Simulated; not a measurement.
# CH₅AsN₂Si: one molecule under many settings

How do the results and run time of CH₅AsN₂Si respond when the settings are drawn wide?

The runs use an electronic-structure code, Gaussian basis; the settings change from run to run.

### 1 The geometry

The geometry comes from an earlier relaxation with PBE0-D4 in a triple-zeta def2 set; it is a stationary point, not always the lowest conformer.

10 atoms, charge 0, spin multiplicity 1.

Atoms are counted from 1 here; the program's logs count them from 0.

Bond lengths: N1–C2 1.253 Å, N1–H6 1.022 Å, C2–Si3 1.900 Å, C2–As5 2.036 Å, Si3–N4 1.717 Å, Si3–H7 1.489 Å, Si3–H8 1.491 Å, N4–As5 1.864 Å, N4–H9 1.004 Å, As5–H10 1.543 Å. Angles: C2–N1–H6 113.9°, N1–C2–Si3 134.2°, N1–C2–As5 134.3°, Si3–C2–As5 91.4°, C2–Si3–N4 85.8°, C2–Si3–H7 117.8°, C2–Si3–H8 112.5°, N4–Si3–H7 115.7°, N4–Si3–H8 116.3°, H7–Si3–H8 107.8°, Si3–N4–As5 103.8°, Si3–N4–H9 133.6°, As5–N4–H9 122.5°, C2–As5–N4 78.3°, C2–As5–H10 91.8°, N4–As5–H10 99.5°.

### 2 B3LYP5/def2-SVP

Set apart from the defaults: multiplicity 3.

in.yaml reads:

```yaml
crystal:
  periodic: [false, false, false]
  atoms:
    - {symbol: N, position_ang: [-2.053830, 0.238138, 0.854449]}
    - {symbol: C, position_ang: [-0.939187, -0.010555, 0.340168]}
    - {symbol: Si, position_ang: [0.453381, 1.059819, -0.383708]}
    - {symbol: N, position_ang: [1.161350, -0.422236, -0.885456]}
    - {symbol: As, position_ang: [0.068647, -1.720117, -0.113737]}
    - {symbol: H, position_ang: [-2.573583, -0.594946, 1.138231]}
    - {symbol: H, position_ang: [0.103509, 2.009695, -1.475843]}
    - {symbol: H, position_ang: [1.191047, 1.822606, 0.663854]}
    - {symbol: H, position_ang: [1.973255, -0.653323, -1.428088]}
    - {symbol: H, position_ang: [0.698610, -1.780182, 1.293028]}
basis:
  gaussian: {orbitals: def2-SVP}
magnetization: {spin_polarized: true, initial_magnetization: 2}
hamiltonian: {xc: {name: B3LYP5}}
output: {forces: true}
```

Started as:

```console
$ dft run in.yaml --threads 4 --pin off --events-out ev --progress --plain --max-ram 10444MiB
```

The log of the run, shortened:

```text
Functional definition: B3LYP5
  name "B3LYP5"
  cite "Stephens, Devlin, Chabalowski & Frisch, J. Phys. Chem. 98, 11623 (1994) doi:10.1021/j100096a001"
  cite "Becke, Phys. Rev. A 38, 3098 (1988) doi:10.1103/PhysRevA.38.3098"
  cite "Lee, Yang & Parr, Phys. Rev. B 37, 785 (1988) doi:10.1103/PhysRevB.37.785"
  cite "Vosko, Wilk & Nusair, Can. J. Phys. 58, 1200 (1980) doi:10.1139/p80-159"
[...]
1170 factors; integrals over basis functions are off by at most 1.1e-3 eV
[...]
mean field -72794.30971889 eV, -2675.1415404140 hartree, gradient 1.9e-5 eV, S^2 2.008452; 5 other end points of the search recorded, 0 dependent functions left out
[...]
reference -72794.30998968 eV, -2675.1415503652 hartree; 37, 35 occupied and 80, 82 virtual orbitals, 1170 factors
Total energy: -72794.30998968 eV, -2675.1415503652 hartree
Atom 0 at    -2.053830     0.238138     0.854449 Å, force    -2.520270    -1.335458     1.381578 eV/Å
Atom 1 at    -0.939187    -0.010555     0.340168 Å, force     2.948007     1.083976    -1.712191 eV/Å
Atom 2 at     0.453381     1.059819    -0.383708 Å, force    -0.787696    -0.564021     0.337333 eV/Å
Atom 3 at     1.161350    -0.422236    -0.885456 Å, force     0.817206    -0.547237    -0.363166 eV/Å
Atom 4 at     0.068647    -1.720117    -0.113737 Å, force    -0.290739     0.794859    -0.071332 eV/Å
Atom 5 at    -2.573583    -0.594946     1.138231 Å, force    -1.019388     0.785254     0.412880 eV/Å
Atom 6 at     0.103509     2.009695    -1.475843 Å, force    -0.008594     0.124951    -0.117044 eV/Å
Atom 7 at     1.191047     1.822606     0.663854 Å, force     0.109280     0.150296     0.072656 eV/Å
Atom 8 at     1.973255    -0.653323    -1.428088 Å, force     0.383636    -0.113242    -0.184658 eV/Å
Atom 9 at     0.698610    -1.780182     1.293028 Å, force     0.368557    -0.379378     0.243945 eV/Å
Dipole moment:     0.221442    -0.395524    -0.108428 e Å
```

Run time: 7.5 s. Hardware: 4 threads of Intel Xeon Platinum 8259CL at 2.50GHz, shared host.

Largest force 3.577 eV/Å, dipole 2.24 D, ⟨S²⟩ 2.008.

### 3 B97M-V/ANO-RCC-VTZP

Set apart from the defaults: charge -1, multiplicity 2, atoms shaken by 0.15 Å, relativity set to scalar.

in.yaml reads:

```yaml
crystal:
  periodic: [false, false, false]
  atoms:
    - {symbol: N, position_ang: [-1.926810, 0.283795, 0.984606]}
    - {symbol: C, position_ang: [-0.927778, -0.183123, 0.107594]}
    - {symbol: Si, position_ang: [0.568464, 1.073547, -0.611182]}
    - {symbol: N, position_ang: [1.367229, -0.537545, -0.683762]}
    - {symbol: As, position_ang: [-0.259558, -1.716480, 0.012166]}
    - {symbol: H, position_ang: [-2.476256, -0.339203, 1.418265]}
    - {symbol: H, position_ang: [0.114000, 2.135379, -1.496298]}
    - {symbol: H, position_ang: [1.191815, 1.886997, 0.586796]}
    - {symbol: H, position_ang: [2.320046, -1.038185, -1.619570]}
    - {symbol: H, position_ang: [0.643468, -1.917618, 1.374207]}
basis:
  gaussian: {orbitals: ANO-RCC-VTZP}
total_charge: -1
magnetization: {spin_polarized: true, initial_magnetization: 1}
hamiltonian: {xc: {name: B97M-V}, pseudopotentials: {relativity: scalar}}
```

Launched as before.

The log of the run, shortened:

```text
Functional definition: B97M-V
  name "B97M-V"
  cite "Mardirossian & Head-Gordon, J. Chem. Phys. 142, 074111 (2015) doi:10.1063/1.4907719"
  cite "Becke, J. Chem. Phys. 107, 8554 (1997) doi:10.1063/1.475007"
  cite "Vydrov & Van Voorhis, J. Chem. Phys. 133, 244103 (2010) doi:10.1063/1.3521275"
  # Of w^i u^j: cxij and so on, Table III.
[...]
  gx(w, u) = cx00 + cx01*u + cx02*u^2 + (cx10 + cx11*u)*w
  gss(w, u) = css00 + css02*u^2 + css10*w + (css32*w^3 + css42*w^4)*u^2
  gos(w, u) = cos00 + cos01*u + cos03*u^3 + cos10*w + cos32*w^3*u^2
[...]
      + integral(e_c_pw_mod_opposite_spin*gos(b97_w_opposite, b97_u_opposite)) + vv10(b, c)
1745 factors; their error is unknown
[...]
mean field -73494.33794948 eV, -2700.8671033919 hartree, gradient 7.2e-6 eV, S^2 0.758116; 6 other end points of the search recorded, 0 dependent functions left out
reference -73494.33806293 eV, -2700.8671075612 hartree; 37, 36 occupied and 200, 201 virtual orbitals, 1745 factors
Total energy: -73494.33806293 eV, -2700.8671075612 hartree
Relativity: scalar
```

Run time: 1.8 min. Hardware: 4 threads of Intel Xeon Platinum 8259CL at 2.50GHz, shared host; peak memory 1.6 GiB.

⟨S²⟩ 0.758.

### 4 revPBE/cc-pVDZ

Set apart from the defaults: charge +1, multiplicity 2.

in.yaml reads:

```yaml
crystal:
  periodic: [false, false, false]
  atoms:
    - {symbol: N, position_ang: [-2.053830, 0.238138, 0.854449]}
    - {symbol: C, position_ang: [-0.939187, -0.010555, 0.340168]}
    - {symbol: Si, position_ang: [0.453381, 1.059819, -0.383708]}
    - {symbol: N, position_ang: [1.161350, -0.422236, -0.885456]}
    - {symbol: As, position_ang: [0.068647, -1.720117, -0.113737]}
    - {symbol: H, position_ang: [-2.573583, -0.594946, 1.138231]}
    - {symbol: H, position_ang: [0.103509, 2.009695, -1.475843]}
    - {symbol: H, position_ang: [1.191047, 1.822606, 0.663854]}
    - {symbol: H, position_ang: [1.973255, -0.653323, -1.428088]}
    - {symbol: H, position_ang: [0.698610, -1.780182, 1.293028]}
basis:
  gaussian: {orbitals: cc-pVDZ}
total_charge: 1
magnetization: {spin_polarized: true, initial_magnetization: 1}
hamiltonian: {xc: {name: revPBE}}
```

Same command.

The log of the run:

```text
Functional definition: revPBE
  name "revPBE"
  cite "Zhang & Yang, Phys. Rev. Lett. 80, 890 (1998) doi:10.1103/PhysRevLett.80.890"
  cite "Perdew, Burke & Ernzerhof, Phys. Rev. Lett. 77, 3865 (1996) doi:10.1103/PhysRevLett.77.3865"
  parameter kappa = 1.245
  parameter beta = 0.06672455060314922
  exchange = pbe_x(kappa = kappa, mu = beta*pi^2/3)
  correlation = pbe_c(beta = beta)
1471 factors; their error is unknown
mean field evaluation 1: about -72771.1139 eV, gradient 7.6e1 eV
mean field evaluation 2: about -72577.2477 eV, gradient 1.7e2 eV
mean field evaluation 4: about -72772.2203 eV, gradient 7.0e1 eV
mean field evaluation 8: about -72800.1186 eV, gradient 4.4e0 eV
mean field evaluation 16: about -72800.1972 eV, gradient 5.1e-3 eV
mean field -72800.19724205 eV, -2675.3579028994 hartree, gradient 7.4e-5 eV, S^2 0.752991; 1 other end points of the search recorded, 0 dependent functions left out
reference -72800.19728643 eV, -2675.3579045301 hartree; 36, 35 occupied and 76, 77 virtual orbitals, 1471 factors
Total energy: -72800.19728643 eV, -2675.3579045301 hartree
```

Wall time 2.6 s (4 threads of Intel Xeon Platinum 8259CL at 2.50GHz, shared host).

⟨S²⟩ 0.753.

### 5 wB97X-V/6-31G

Set apart from the defaults: atoms shaken by 0.08 Å, a grid of angular degree 11, finite nuclei.

in.yaml reads:

```yaml
crystal:
  periodic: [false, false, false]
  atoms:
    - {symbol: N, position_ang: [-2.118431, 0.302811, 0.805561]}
    - {symbol: C, position_ang: [-1.002553, 0.001518, 0.462644]}
    - {symbol: Si, position_ang: [0.570443, 1.037430, -0.393276]}
    - {symbol: N, position_ang: [1.103980, -0.367268, -0.995423]}
    - {symbol: As, position_ang: [0.024938, -1.605086, -0.272166]}
    - {symbol: H, position_ang: [-2.554732, -0.612563, 1.180721]}
    - {symbol: H, position_ang: [0.187630, 2.014433, -1.505616]}
    - {symbol: H, position_ang: [1.176993, 1.922728, 0.750877]}
    - {symbol: H, position_ang: [2.060632, -0.667566, -1.315018]}
    - {symbol: H, position_ang: [0.822200, -1.764440, 1.191472]}
basis:
  gaussian: {orbitals: 6-31G, final_grid: {core_spheres: 5, valence_spheres: 4, degree: 11}, nuclear_model: gaussian}
hamiltonian: {xc: {name: wB97X-V}}
```

The command is unchanged.

The log of the run, shortened:

```text
Functional definition: wB97X-V
  name "wB97X-V"
  cite "Mardirossian & Head-Gordon, Phys. Chem. Chem. Phys. 16, 9904 (2014) doi:10.1039/C3CP54374A"
  cite "Becke, J. Chem. Phys. 107, 8554 (1997) doi:10.1063/1.475007"
  cite "Vydrov & Van Voorhis, J. Chem. Phys. 133, 244103 (2010) doi:10.1063/1.3521275"
[...]
      + integral(e_c_pw_opposite_spin*poly(b97_u_opposite, cos0, cos1)) + vv10(b, c)
941 factors; integrals over basis functions are off by at most 2.3e-4 eV
300 factors; integrals over basis functions are off by at most 5.0e-6 eV
[...]
mean field -72793.49396237 eV, -2675.1115619147 hartree, gradient 4.5e-5 eV, S^2 0.000000; 0 other end points of the search recorded, 0 dependent functions left out
reference -72793.49396045 eV, -2675.1115618442 hartree; 36, 36 occupied and 43, 43 virtual orbitals, 941 factors
Total energy: -72793.49396045 eV, -2675.1115618442 hartree
```

Run time: 2.6 s. Hardware: 4 threads of Intel Xeon Platinum 8259CL at 2.50GHz, shared host.

### 6 SPW92/aug-cc-pVDZ

Set apart from the defaults: coordinates scaled by 1.25, relativity set to scalar.

in.yaml reads:

```yaml
crystal:
  periodic: [false, false, false]
  atoms:
    - {symbol: N, position_ang: [-2.567288, 0.297672, 1.068062]}
    - {symbol: C, position_ang: [-1.173983, -0.013194, 0.425210]}
    - {symbol: Si, position_ang: [0.566726, 1.324773, -0.479635]}
    - {symbol: N, position_ang: [1.451688, -0.527795, -1.106820]}
    - {symbol: As, position_ang: [0.085809, -2.150146, -0.142171]}
    - {symbol: H, position_ang: [-3.216979, -0.743682, 1.422789]}
    - {symbol: H, position_ang: [0.129386, 2.512119, -1.844803]}
    - {symbol: H, position_ang: [1.488808, 2.278258, 0.829818]}
    - {symbol: H, position_ang: [2.466568, -0.816653, -1.785110]}
    - {symbol: H, position_ang: [0.873263, -2.225228, 1.616285]}
basis:
  gaussian: {orbitals: aug-cc-pVDZ}
hamiltonian: {xc: {name: SPW92}, pseudopotentials: {relativity: scalar}}
output: {forces: true}
```

The command is unchanged.

The log of the run, shortened:

```text
Functional definition: SPW92
  name "SPW92"
  cite "Dirac, Proc. Camb. Phil. Soc. 26, 376 (1930) doi:10.1017/S0305004100016108"
  cite "Slater, Phys. Rev. 81, 385 (1951) doi:10.1103/PhysRev.81.385"
  cite "Perdew & Wang, Phys. Rev. B 45, 13244 (1992) doi:10.1103/PhysRevB.45.13244"
[...]
1771 factors; their error is unknown
[...]
mean field -73195.94404864 eV, -2689.9013297948 hartree, gradient 2.0e-5 eV, S^2 0.000000; 1 other end points of the search recorded, 0 dependent functions left out
[...]
reference -73195.94414314 eV, -2689.9013332674 hartree; 36, 36 occupied and 141, 141 virtual orbitals, 1771 factors
Total energy: -73195.94414314 eV, -2689.9013332674 hartree
Relativity: scalar
Atom 0 at    -2.567288     0.297672     1.068062 Å, force     5.619009    -4.185957    -2.482302 eV/Å
Atom 1 at    -1.173983    -0.013194     0.425210 Å, force    -4.871804     0.517039     2.244579 eV/Å
Atom 2 at     0.566726     1.324773    -0.479635 Å, force     0.438567    -1.727912    -0.187945 eV/Å
Atom 3 at     1.451688    -0.527795    -1.106820 Å, force    -0.311558     0.036129     0.009509 eV/Å
Atom 4 at     0.085809    -2.150146    -0.142171 Å, force     2.004476     3.947860     1.417746 eV/Å
Atom 5 at    -3.216979    -0.743682     1.422789 Å, force     2.719717     3.154436    -1.417139 eV/Å
Atom 6 at     0.129386     2.512119    -1.844803 Å, force     0.625774    -1.747262     1.890797 eV/Å
Atom 7 at     1.488808     2.278258     0.829818 Å, force    -1.312629    -1.391705    -1.819776 eV/Å
Atom 8 at     2.466568    -0.816653    -1.785110 Å, force    -3.824399     1.222437     2.707207 eV/Å
Atom 9 at     0.873263    -2.225228     1.616285 Å, force    -1.087152     0.174935    -2.362677 eV/Å
Dipole moment:     0.197417    -0.272929    -0.142353 e Å
```

It took 2.5 s on 4 threads of Intel Xeon Platinum 8259CL at 2.50GHz, shared host.

Largest force 7.434 eV/Å, dipole 1.76 D.

(Part 1 of 2 ends here.)
